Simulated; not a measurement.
# Sr4HfO: from a guess to a relaxed structure, part 2 of 3

Aim: relax a trial structure of Sr4HfO and see where it ends.

DFT PBE, scalar-relativistic, plane waves, PAW. The steps go on from the part before.

## 3. Coarse relaxation

Input file input.yaml:

```yaml
crystal:
  lattice:
    - [0.0, 4.35683044, 4.35683044]
    - [4.35683044, 0.0, 4.35683044]
    - [4.35683044, 4.35683044, 0.0]
  atoms:
    - { symbol: Sr, position: [0.624989, 0.624989, 0.12503301] }
    - { symbol: Sr, position: [0.624989, 0.624989, 0.624989] }
    - { symbol: Sr, position: [0.624989, 0.12503301, 0.624989] }
    - { symbol: Sr, position: [0.12503301, 0.624989, 0.624989] }
    - { symbol: Hf, position: [0.0, 0.0, 0.0] }
    - { symbol: O, position: [0.25, 0.25, 0.25] }
basis:
  ecutwfc: 420
kpoints:
  mp_grid: { grid: [4, 4, 4] }
hamiltonian:
  xc: pbe
scf:
  occupations: { method: gaussian, width: 0.1 }
  lower_state_search: "off"
output:
  forces: true
  stress: true
  eigenvalues: true
relax:
  adjacent_minimum: "off"
  f_tol: 0.04
  max_steps: 70
  cell: { stress_tol: 0.4 }
```

The run is started by

```console
$ dft run input.yaml --threads 1 --pin off --max-ram 2560MiB --backend cpu --events-out ev --progress --plain --runs-dir out
```

What it wrote:

```text
Warning: RAYON_NUM_THREADS=1 ignored (pool sized by the plan → 1); use --threads N
Engine: dft, x86_64-unknown-linux-gnu
Pseudopotentials: kind: paw
Pseudopotential: Sr, paw, valence charge 10, recommended cutoff 420 eV (normal), Sr.paw
Pseudopotential: Hf, paw, valence charge 26, recommended cutoff 420 eV (normal), Hf.paw
Pseudopotential: O, paw, valence charge 6, recommended cutoff 420 eV (normal), O.paw
Functional definition: PBE
  parameter kappa = 0.804
  parameter beta = 0.06672455060314922
  exchange = pbe_x(kappa = kappa, mu = beta*pi^2/3)
  correlation = pbe_c(beta = beta)
Crystal: 6 atoms, lattice volume = 165.402 Å³
Basis set: ecut = 420 eV, 3287 PW (Γ), exchange–correlation on 90×90×90 points (8 copies of the dense FFT grid, shifted against one another)
Bands: 44, of which v1, the nominal top of the filled ones, is band 36 counted from 1 (35 counted from 0)
Symmetry: 24 space group operations
Space group: F-43m (ITA 216), of the structure as read, at distance tolerance 5.5e-5 Å
k-points: 8 of 64 (time reversal used)
Non-local potential: Sr, projectors of the file, l = 0: 3, l = 1: 2, l = 2: 2
Non-local potential: Hf, projectors of the file, l = 0: 3, l = 1: 2, l = 2: 2, l = 3: 3
Non-local potential: O, projectors of the file, l = 0: 2, l = 1: 2, l = 2: 1
PAW form: soft (Blöchl's): semilocal exchange-correlation on the pseudo side does not see the compensation charge
PAW one-centre angular grid: Sr, 110 points (default); XC on 64 Gauss nodes
PAW one-centre angular grid: Hf, 590 points (default); XC on 64 Gauss nodes
PAW one-centre angular grid: O, 110 points (default); XC on 64 Gauss nodes
Initial density: superposition of atomic densities (neutral atoms: chi_scale 0, normalization atom), corrected by the library's trained network
Initial wavefunctions: pseudopotential atomic-orbital guess
Functional: x = pbe(κ = 0.804, μ = 0.2195149727645171), c = pbe(β = 0.06672455060314922)
SCF iter   1: F=—  HF=-30455.326234 eV  |F-HF|=—  |Δ(HF+E_count)|=         —  Δρ=1.13e-2  dr2=3.99e-1  ethr=1.77e-3  ⟨swp⟩=9.6  Hψ=1641  notcnv=0
preconditioner: auto → Resta (q_TF=auto, 2.375 Å⁻¹)  ε∞=3.8  [insulator: Δε(μ)=0.161 eV  Ē_g=12.863 eV  σ=0.100 eV  W_gap=0.74  n_scr=26 (ndim 8)  ℏωp=21.6 eV  f_vac=0.000  D(μ)=5.51/eV (n_scr^D=50)  ε∞_Penn≈3.8]
SCF iter   2: F=—  HF=-30455.288152 eV  |F-HF|=—  |Δ(HF+E_count)|=   3.81e-2  Δρ=5.07e-3  dr2=7.31e-2  ethr=5.55e-4  ⟨swp⟩=1.2  Hψ=420  notcnv=0  defer=2
SCF iter   3: F=—  HF=-30455.283798 eV  |F-HF|=—  |Δ(HF+E_count)|=   4.35e-3  Δρ=1.41e-3  dr2=8.29e-3  ethr=1.01e-4  ⟨swp⟩=2.0  Hψ=392  notcnv=0  defer=3
SCF iter   4: F=—  HF=-30455.284365 eV  |F-HF|=—  |Δ(HF+E_count)|=   5.67e-4  Δρ=1.03e-3  dr2=8.75e-3  ethr=1.15e-5  ⟨swp⟩=2.0  Hψ=404  notcnv=0  defer=3
SCF iter   5: F=—  HF=-30455.283476 eV  |F-HF|=—  |Δ(HF+E_count)|=   8.89e-4  Δρ=4.10e-4  dr2=1.35e-3  ethr=1.15e-5  ⟨swp⟩=1.9  Hψ=347  notcnv=0  defer=3
SCF iter   6: F=—  HF=-30455.283368 eV  |F-HF|=—  |Δ(HF+E_count)|=   1.08e-4  Δρ=1.06e-4  dr2=1.89e-5  ethr=1.88e-6  ⟨swp⟩=2.0  Hψ=457  notcnv=0  defer=3
SCF iter   7: F=—  HF=-30455.283480 eV  |F-HF|=—  |Δ(HF+E_count)|=   1.11e-4  Δρ=3.91e-5  dr2=3.34e-6  ethr=2.63e-8  ⟨swp⟩=2.5  Hψ=666  notcnv=0  defer=15
SCF iter   8: F=—  HF=-30455.283479 eV  |F-HF|=—  |Δ(HF+E_count)|=   7.14e-7  Δρ=1.81e-5  dr2=8.11e-7  ethr=4.63e-9  ⟨swp⟩=2.1  Hψ=634  notcnv=0  defer=15
SCF iter   9: F=-30455.283478 eV  HF=-30455.283478 eV  |F-HF|=9.27e-8  |Δ(HF+E_count)|=   4.40e-7  Δρ=5.25e-6  dr2=4.77e-8  ethr=1.39e-10  ⟨swp⟩=10.4  Hψ=1786  notcnv=0
SCF 1 converged in 9 iterations: F = -30455.283478 eV  dr2 = 4.77e-8
relax step   1: F+E_penalty+E_count = -30455.28347834 eV  Δ(F+E_penalty+E_count) = +0.000e0 eV  max|allowed force component| = 1.897e-1 eV/Å  Δτ_max = 0.0000 Å  P = +9.027 GPa  Ω = 165.402 Å³  (9 SCF iters, dr2 threshold 1.00e-7 eV, accepted)
Crystal: 6 atoms, lattice volume = 190.797 Å³
Basis set: ecut = 420 eV, 3719 PW (Γ), exchange–correlation on 90×90×90 points (8 copies of the dense FFT grid, shifted against one another)
Initial density: handed on by an earlier stage of this run
Initial wavefunctions: those handed on with the density
SCF iter   1: F=—  HF=-30457.012055 eV  |F-HF|=—  |Δ(HF+E_count)|=         —  Δρ=4.00e-2  dr2=5.99e0  ethr=3.10e-3  ⟨swp⟩=10.0  Hψ=1619  notcnv=0
preconditioner: auto → Kerker (q_TF=auto, 2.319 Å⁻¹)  [metal: Δε(μ)=0.060 eV  Ē_g=12.945 eV  σ=0.100 eV  W_gap=0.32  n_scr=50 (ndim 8)  ℏωp=20.1 eV  f_vac=0.000  D(μ)=7.66/eV (n_scr^D=58)]
SCF iter   2: F=—  HF=-30456.372106 eV  |F-HF|=—  |Δ(HF+E_count)|=   6.40e-1  Δρ=1.01e-2  dr2=8.10e-1  ethr=3.10e-3  ⟨swp⟩=2.0  Hψ=597  notcnv=0  defer=6
SCF iter   3: F=—  HF=-30456.258385 eV  |F-HF|=—  |Δ(HF+E_count)|=   1.14e-1  Δρ=6.06e-3  dr2=1.01e-1  ethr=1.13e-3  ⟨swp⟩=1.6  Hψ=389  notcnv=0  defer=7
SCF iter   4: F=—  HF=-30456.241673 eV  |F-HF|=—  |Δ(HF+E_count)|=   1.67e-2  Δρ=3.83e-3  dr2=7.17e-2  ethr=1.40e-4  ⟨swp⟩=2.1  Hψ=570  notcnv=0  defer=9
SCF iter   5: F=—  HF=-30456.230018 eV  |F-HF|=—  |Δ(HF+E_count)|=   1.17e-2  Δρ=1.95e-3  dr2=1.65e-2  ethr=9.96e-5  ⟨swp⟩=2.0  Hψ=399  notcnv=0  defer=9
SCF iter   6: F=—  HF=-30456.230000 eV  |F-HF|=—  |Δ(HF+E_count)|=   1.78e-5  Δρ=2.19e-3  dr2=1.49e-2  ethr=2.29e-5  ⟨swp⟩=2.0  Hψ=391  notcnv=0  defer=9
SCF iter   7: F=—  HF=-30456.229145 eV  |F-HF|=—  |Δ(HF+E_count)|=   8.55e-4  Δρ=9.92e-4  dr2=3.17e-3  ethr=2.06e-5  ⟨swp⟩=1.2  Hψ=345  notcnv=0  defer=9
SCF iter   8: F=—  HF=-30456.228884 eV  |F-HF|=—  |Δ(HF+E_count)|=   2.61e-4  Δρ=1.72e-4  dr2=9.26e-5  ethr=4.41e-6  ⟨swp⟩=2.0  Hψ=442  notcnv=0  defer=9
SCF iter   9: F=—  HF=-30456.229024 eV  |F-HF|=—  |Δ(HF+E_count)|=   1.41e-4  Δρ=6.52e-5  dr2=1.44e-5  ethr=1.29e-7  ⟨swp⟩=2.0  Hψ=568  notcnv=0  defer=9
SCF iter  10: F=-30456.229023 eV  HF=-30456.229024 eV  |F-HF|=5.64e-7  |Δ(HF+E_count)|=   6.86e-7  Δρ=9.41e-6  dr2=2.93e-7  ethr=8.33e-10  ⟨swp⟩=12.8  Hψ=1868  notcnv=0
SCF 2 converged in 10 iterations: F = -30456.229023 eV  dr2 = 2.93e-7
relax step   2: F+E_penalty+E_count = -30456.22902323 eV  Δ(F+E_penalty+E_count) = -9.455e-1 eV  max|allowed force component| = 2.932e-1 eV/Å  Δτ_max = 0.0278 Å  P = +3.703 GPa  Ω = 190.797 Å³  energy of the carried Pulay correction = -1.143e-2 eV  (10 SCF iters, dr2 threshold 6.00e-7 eV, accepted)
Crystal: 6 atoms, lattice volume = 218.149 Å³
Basis set: ecut = 420 eV, 4279 PW (Γ), exchange–correlation on 90×90×90 points (8 copies of the dense FFT grid, shifted against one another)
SCF iter   1: F=—  HF=-30457.304737 eV  |F-HF|=—  |Δ(HF+E_count)|=         —  Δρ=3.70e-2  dr2=6.08e0  ethr=3.10e-3  ⟨swp⟩=8.5  Hψ=1477  notcnv=0
preconditioner: auto → Kerker (q_TF=auto, 2.268 Å⁻¹)  [metal: Δε(μ)=0.057 eV  Ē_g=12.938 eV  σ=0.100 eV  W_gap=0.31  n_scr=50 (ndim 8)  ℏωp=18.8 eV  f_vac=0.000  D(μ)=8.43/eV (n_scr^D=64)]
SCF iter   2: F=—  HF=-30456.697449 eV  |F-HF|=—  |Δ(HF+E_count)|=   6.07e-1  Δρ=8.69e-3  dr2=6.70e-1  ethr=3.10e-3  ⟨swp⟩=2.0  Hψ=596  notcnv=0  defer=6
preconditioner: auto → Resta (q_TF=auto, 2.268 Å⁻¹)  ε∞=3.1  [insulator: Δε(μ)=0.153 eV  Ē_g=12.862 eV  σ=0.100 eV  W_gap=0.72  n_scr=50 (ndim 8)  ℏωp=18.8 eV  f_vac=0.000  D(μ)=6.40/eV (n_scr^D=58)  ε∞_Penn≈3.1]
SCF iter   3: F=—  HF=-30456.607983 eV  |F-HF|=—  |Δ(HF+E_count)|=   8.95e-2  Δρ=6.62e-3  dr2=9.92e-2  ethr=9.31e-4  ⟨swp⟩=2.8  Hψ=458  notcnv=0  defer=8
SCF iter   4: F=—  HF=-30456.601064 eV  |F-HF|=—  |Δ(HF+E_count)|=   6.92e-3  Δρ=1.62e-3  dr2=1.92e-2  ethr=1.38e-4  ⟨swp⟩=2.1  Hψ=532  notcnv=0  defer=7
SCF iter   5: F=—  HF=-30456.598178 eV  |F-HF|=—  |Δ(HF+E_count)|=   2.89e-3  Δρ=1.27e-3  dr2=1.11e-2  ethr=2.67e-5  ⟨swp⟩=2.0  Hψ=464  notcnv=0  defer=7
SCF iter   6: F=—  HF=-30456.597121 eV  |F-HF|=—  |Δ(HF+E_count)|=   1.06e-3  Δρ=6.50e-4  dr2=1.48e-3  ethr=1.54e-5  ⟨swp⟩=2.0  Hψ=372  notcnv=0  defer=7
SCF iter   7: F=—  HF=-30456.597030 eV  |F-HF|=—  |Δ(HF+E_count)|=   9.03e-5  Δρ=1.22e-4  dr2=8.88e-5  ethr=2.05e-6  ⟨swp⟩=1.9  Hψ=460  notcnv=0  defer=7
SCF iter   8: F=—  HF=-30456.597172 eV  |F-HF|=—  |Δ(HF+E_count)|=   1.42e-4  Δρ=3.12e-5  dr2=6.86e-6  ethr=1.23e-7  ⟨swp⟩=2.0  Hψ=460  notcnv=0  defer=7
SCF iter   9: F=-30456.597172 eV  HF=-30456.597172 eV  |F-HF|=1.35e-7  |Δ(HF+E_count)|=   2.59e-7  Δρ=8.69e-6  dr2=2.30e-7  ethr=8.33e-10  ⟨swp⟩=11.6  Hψ=2053  notcnv=0
SCF 3 converged in 9 iterations: F = -30456.597172 eV  dr2 = 2.30e-7
relax step   3: F+E_penalty+E_count = -30456.59717226 eV  Δ(F+E_penalty+E_count) = -3.681e-1 eV  max|allowed force component| = 1.632e-1 eV/Å  Δτ_max = 0.0520 Å  P = +0.709 GPa  Ω = 218.149 Å³  energy of the carried Pulay correction = -2.206e-2 eV  (9 SCF iters, dr2 threshold 6.00e-7 eV, accepted)
[... 13 lines left out ...]
relax step   4: F+E_penalty+E_count = -30456.61890571 eV  Δ(F+E_penalty+E_count) = -2.173e-2 eV  max|allowed force component| = 2.056e-3 eV/Å  Δτ_max = 0.0136 Å  P = +0.067 GPa  Ω = 224.671 Å³  energy of the carried Pulay correction = -2.438e-2 eV  (8 SCF iters, dr2 threshold 6.00e-7 eV, accepted)
[... 12 lines left out ...]
relax step   5: F+E_penalty+E_count = -30456.73943540 eV  Δ(F+E_penalty+E_count) = -1.205e-1 eV  max|allowed force component| = 2.072e-3 eV/Å  Δτ_max = 0.0000 Å  P = +0.725 GPa  Ω = 224.671 Å³  stress off target by 7.25e-1 GPa  SCF on the basis re-selected at this cell (its energy is not comparable with the rows above)  (7 SCF iters)
[... 14 lines left out ...]
relax step   6: F+E_penalty+E_count = -30456.76009453 eV  Δ(F+E_penalty+E_count) = -2.066e-2 eV  max|allowed force component| = 2.846e-3 eV/Å  Δτ_max = 0.0017 Å  P = +0.221 GPa  Ω = 232.980 Å³  energy of the carried Pulay correction = -3.510e-3 eV  (8 SCF iters, dr2 threshold 6.00e-7 eV, accepted)
iter 1 solved again at ethr=2.74e-5 eV; its pass at ethr=3.10e-3 eV (dr2=1.97e-2 eV) is discarded
SCF iter   1: F=—  HF=-30456.763791 eV  |F-HF|=—  |Δ(HF+E_count)|=         —  Δρ=1.25e-4  dr2=1.16e-5  ethr=2.74e-5  ⟨swp⟩=3.4  Hψ=2329  notcnv=0
eigensolver tolerance schedule: the retry pair's looser diagonalisation over-reported the residual by 1701.34 of it (diagonalisation noise at an unbounded share of the residual, at the tolerance the schedule requests for it); recorded, not acted on — ethr = c·dr2/N_el stays at c = 1.0e-1
preconditioner: auto → Resta (q_TF=auto, 2.243 Å⁻¹)  ε∞=26.4  [insulator: Δε(μ)=0.136 eV  Ē_g=1.930 eV  σ=0.100 eV  W_gap=0.66  n_scr=58 (ndim 8)  ℏωp=9.7 eV  f_vac=0.000  D(μ)=8.20/eV (n_scr^D=58)  ε∞_Penn≈26.4]
SCF iter   2: F=—  HF=-30456.763941 eV  |F-HF|=—  |Δ(HF+E_count)|=   1.51e-4  Δρ=5.62e-5  dr2=1.29e-6  ethr=1.61e-8  ⟨swp⟩=2.6  Hψ=781  notcnv=0
SCF iter   3: F=—  HF=-30456.763791 eV  |F-HF|=—  |Δ(HF+E_count)|=   1.50e-4  Δρ=1.20e-5  dr2=8.23e-8  ethr=1.79e-9  ⟨swp⟩=2.0  Hψ=529  notcnv=0
SCF iter   4: F=—  HF=-30456.763792 eV  |F-HF|=—  |Δ(HF+E_count)|=   7.14e-7  Δρ=4.85e-6  dr2=2.71e-8  ethr=1.14e-10  ⟨swp⟩=2.0  Hψ=647  notcnv=0
SCF iter   5: F=—  HF=-30456.763792 eV  |F-HF|=—  |Δ(HF+E_count)|=   9.35e-8  Δρ=1.68e-6  dr2=5.52e-9  ethr=3.76e-11  ⟨swp⟩=2.0  Hψ=466  notcnv=0
SCF iter   6: F=-30456.763792 eV  HF=-30456.763792 eV  |F-HF|=5.09e-11  |Δ(HF+E_count)|=   5.84e-9  Δρ=3.98e-7  dr2=8.12e-10  ethr=5.33e-12  ⟨swp⟩=6.5  Hψ=1368  notcnv=0
SCF 7 converged in 6 iterations: F = -30456.763792 eV  dr2 = 8.12e-10
relax step   7: F+E_penalty+E_count = -30456.76379182 eV  Δ(F+E_penalty+E_count) = -3.697e-3 eV  max|allowed force component| = 2.835e-3 eV/Å  Δτ_max = 0.0000 Å  P = +0.225 GPa  Ω = 232.980 Å³  stress off target by 2.25e-1 GPa  SCF on the basis re-selected at this cell (its energy is not comparable with the rows above)  (6 SCF iters)
basis re-selected at this cell: Δ(F+E_penalty+E_count) = -3.697e-3 eV, ΔP = +0.004 GPa vs the last step (what re-selecting the basis moved, of the pressure what is left beyond the Pulay correction that the steps carried, after the strain that the cell walked since its last selection, with what the two solves' SCF thresholds leave and, on support functions, any second-order correction that the steps lacked; it is no measure of the basis error at this ecutwfc). This SCF's stress stands 2.25e-1 GPa from its target on what of the cell is left free (relax.cell.stress_tol is 4.00e-1 GPa) and its largest allowed force component is 2.84e-3 eV/Å (relax.f_tol is 4.00e-2 eV/Å): within both
SCF converged after 6 iterations
Free energy (F): -30456.763792 eV
Harris-Foulkes:  -30456.763792 eV  (|F-HF|=5.09e-11)
Internal energy: -30456.722784 eV  (E = F + TS)
E sigma→0 (E₀):  -30456.743288 eV
Entropy (-TS):   -0.041008 eV (-6.835 meV/atom)
Fermi energy:    6.490058 eV
--- Per-component energies (eV) ---
  E_band       = -815.137593
  E_kinetic    = 1561.369858
  E_local      = -11144.505557  (includes V_loc(G=0)·N_el)
  E_nonlocal   = -386.123874
  E_hartree    = 4459.553732
  E_xc         = -1057.087019
  E_vxc        = -994.981706  (∫ρ·V_xc dr)
  E_paw        = -17861.017675  (= ΣΔE_a)
  E_vpaw       = 1229.994886  (= ΣTr[D̂ρ^β])
  E_aug_tail   = 0.002232  (compensation charges beyond the density's cutoff)
  E_ewald      = -6028.914481
  E_smearing   = -0.041008  (= −TS)
  E_closure    = 0.000000  (closes the sum)
  Σ components = -30456.763792   (vs F -30456.763792, Δ=0.00e0)
--- Forces (eV/Å), atoms counted from 1 ---
  atom   1  Sr    -0.00283506    -0.00283506     0.00283506
  atom   2  Sr     0.00283506     0.00283506     0.00283506
  atom   3  Sr    -0.00283506     0.00283506    -0.00283506
  atom   4  Sr     0.00283506    -0.00283506    -0.00283506
  atom   5  Hf    -0.00000000     0.00000000     0.00000000
  atom   6  O     -0.00000000    -0.00000000    -0.00000000
  max |Σ_I F_I| component: 5.51e-17 eV/Å
--- Stress (GPa, compression-positive) ---
        0.225083      -0.000000      -0.000000
       -0.000000       0.225083      -0.000000
       -0.000000      -0.000000       0.225083
  P = ⅓ Tr σ = 0.2251 GPa (2.251 kbar)
--- Band table (eV; the first three rows and the last of 8) ---
  k-point 0: bands = ["-57.0471", "-29.7177", "-29.5825", "-29.5825", "-29.5825", "-25.5980", "-25.5980", "-25.5980", "-12.5283", "-11.9667", "-11.9667", "-11.9667", "-11.7918", "-11.7918", "-11.3964", "-11.3964", "-11.3964", "-11.3023", "-11.3023", "-11.3023", "-8.8257", "-7.0248", "-7.0248", "-7.0248", "-7.0150", "-7.0150", "-7.0150", "-7.0022", "2.7926", "4.8647", "5.2369", "5.2369", "5.2369", "6.0872", "6.0872", "6.0872", "6.7994", "6.7994", "6.9467", "6.9467", "6.9467", "7.6785", "7.6785", "7.6785"]
  k-point 1: bands = ["-57.0471", "-29.7038", "-29.5969", "-29.5825", "-29.5825", "-25.5980", "-25.5980", "-25.5980", "-12.4340", "-11.9369", "-11.9259", "-11.9259", "-11.7631", "-11.7631", "-11.4607", "-11.4607", "-11.4542", "-11.3963", "-11.3153", "-11.3153", "-8.8248", "-7.0248", "-7.0248", "-7.0248", "-7.0150", "-7.0150", "-7.0150", "-7.0022", "3.0846", "4.8533", "5.2698", "5.2698", "5.3409", "6.1405", "6.1405", "6.2023", "6.6214", "6.6540", "6.6540", "7.2990", "7.2990", "7.5977", "7.7692", "7.7692"]
  k-point 2: bands = ["-57.0471", "-29.6845", "-29.6167", "-29.5826", "-29.5826", "-25.5980", "-25.5980", "-25.5980", "-12.3240", "-11.8921", "-11.8921", "-11.7846", "-11.7439", "-11.6464", "-11.6464", "-11.6133", "-11.6133", "-11.3962", "-11.3210", "-11.3210", "-8.8238", "-7.0248", "-7.0248", "-7.0248", "-7.0150", "-7.0150", "-7.0150", "-7.0022", "3.5606", "4.4149", "5.2947", "5.2947", "5.6635", "6.1978", "6.1978", "6.2565", "6.6184", "6.6184", "6.7366", "7.6323", "7.6323", "7.7037", "7.7694", "7.8184"]
  k-point 7: bands = ["-57.0471", "-29.6544", "-29.6471", "-29.5826", "-29.5826", "-25.5980", "-25.5980", "-25.5980", "-12.0999", "-12.0746", "-11.8194", "-11.8082", "-11.6843", "-11.6619", "-11.6593", "-11.6512", "-11.4846", "-11.4840", "-11.3980", "-11.3976", "-8.8233", "-7.0248", "-7.0248", "-7.0248", "-7.0151", "-7.0151", "-7.0150", "-7.0022", "3.8565", "4.7263", "4.8590", "5.5861", "5.6340", "5.8933", "6.2813", "6.5582", "6.5810", "6.5873", "6.7845", "7.2589", "7.5594", "7.6134", "7.9057", "7.9370"]
--- Relaxed structure (5 steps of the walk, 5 accepted, 2 SCFs on fresh bases) ---
  F+E_penalty+E_count = -30456.76379182 eV   max|allowed force component| = 2.835e-3 eV/Å   (the final SCF, on the basis selected at the relaxed cell)
  cell:  # Å, volume = 232.9797 Å³
    - [1.0190744065791168e-34, 4.883854195027993, 4.883854195027993]
    - [4.883854195027993, 2.0636256733227137e-33, 4.883854195027993]
    - [4.883854195027993, 4.883854195027993, -3.821529024671694e-34]
  atoms:
    - { symbol: Sr, position: [0.6258016755145986, 0.6258016755145986, 0.12259497345620396] }
    - { symbol: Sr, position: [0.6258016755145986, 0.6258016755145986, 0.6258016755145986] }
    - { symbol: Sr, position: [0.6258016755145986, 0.12259497345620396, 0.6258016755145988] }
    - { symbol: Sr, position: [0.12259497345620396, 0.6258016755145986, 0.6258016755145988] }
    - { symbol: Hf, position: [-4.555421587340687e-18, -4.265095270540891e-18, -4.870633017009033e-18] }
    - { symbol: O, position: [0.25, 0.25, 0.25] }
```

Run time: 60 s. Hardware: 1 thread of Intel Xeon at 2.70GHz, shared host; peak memory 0.48 GiB.

Step by step:

| step | E - E(step 1) (eV/cell) | largest force component (eV/Å) | pressure (GPa) | volume (Å³) |
| --- | --- | --- | --- | --- |
| 1 | 0.0000 | 0.1897 | 9.03 | 165.40 |
| 2 | -0.9455 | 0.2932 | 3.70 | 190.80 |
| 3 | -1.3137 | 0.1632 | 0.71 | 218.15 |
| 4 | -1.3354 | 0.0021 | 0.07 | 224.67 |
| 5 | -1.4560 | 0.0021 | 0.73 | 224.67 |
| 6 | -1.4766 | 0.0028 | 0.22 | 232.98 |
| 7 | -1.4803 | 0.0028 | 0.23 | 232.98 |

Step 1 is the start. Steps 5, 7 each repeat the geometry before them on a plane-wave basis chosen anew, so the energy can jump there without any move.

Lengths and angles in the start's conventional setting:

|  | before | after | change |
| --- | --- | --- | --- |
| a (Å) | 8.714 | 9.768 | +12.1 % |
| b (Å) | 8.714 | 9.768 | +12.1 % |
| c (Å) | 8.714 | 9.768 | +12.1 % |
| volume (Å³/atom) | 27.57 | 38.83 | +40.9 % |
| shortest distance (Å) | 3.080 | 3.431 | +11.4 % |
| space group (0.01 Å) | F-43m | F-43m | same |

Forces and stress were held to the start's 24 operations: a distortion of lower symmetry was not tested.

(Part 2 of 3 ends here.)
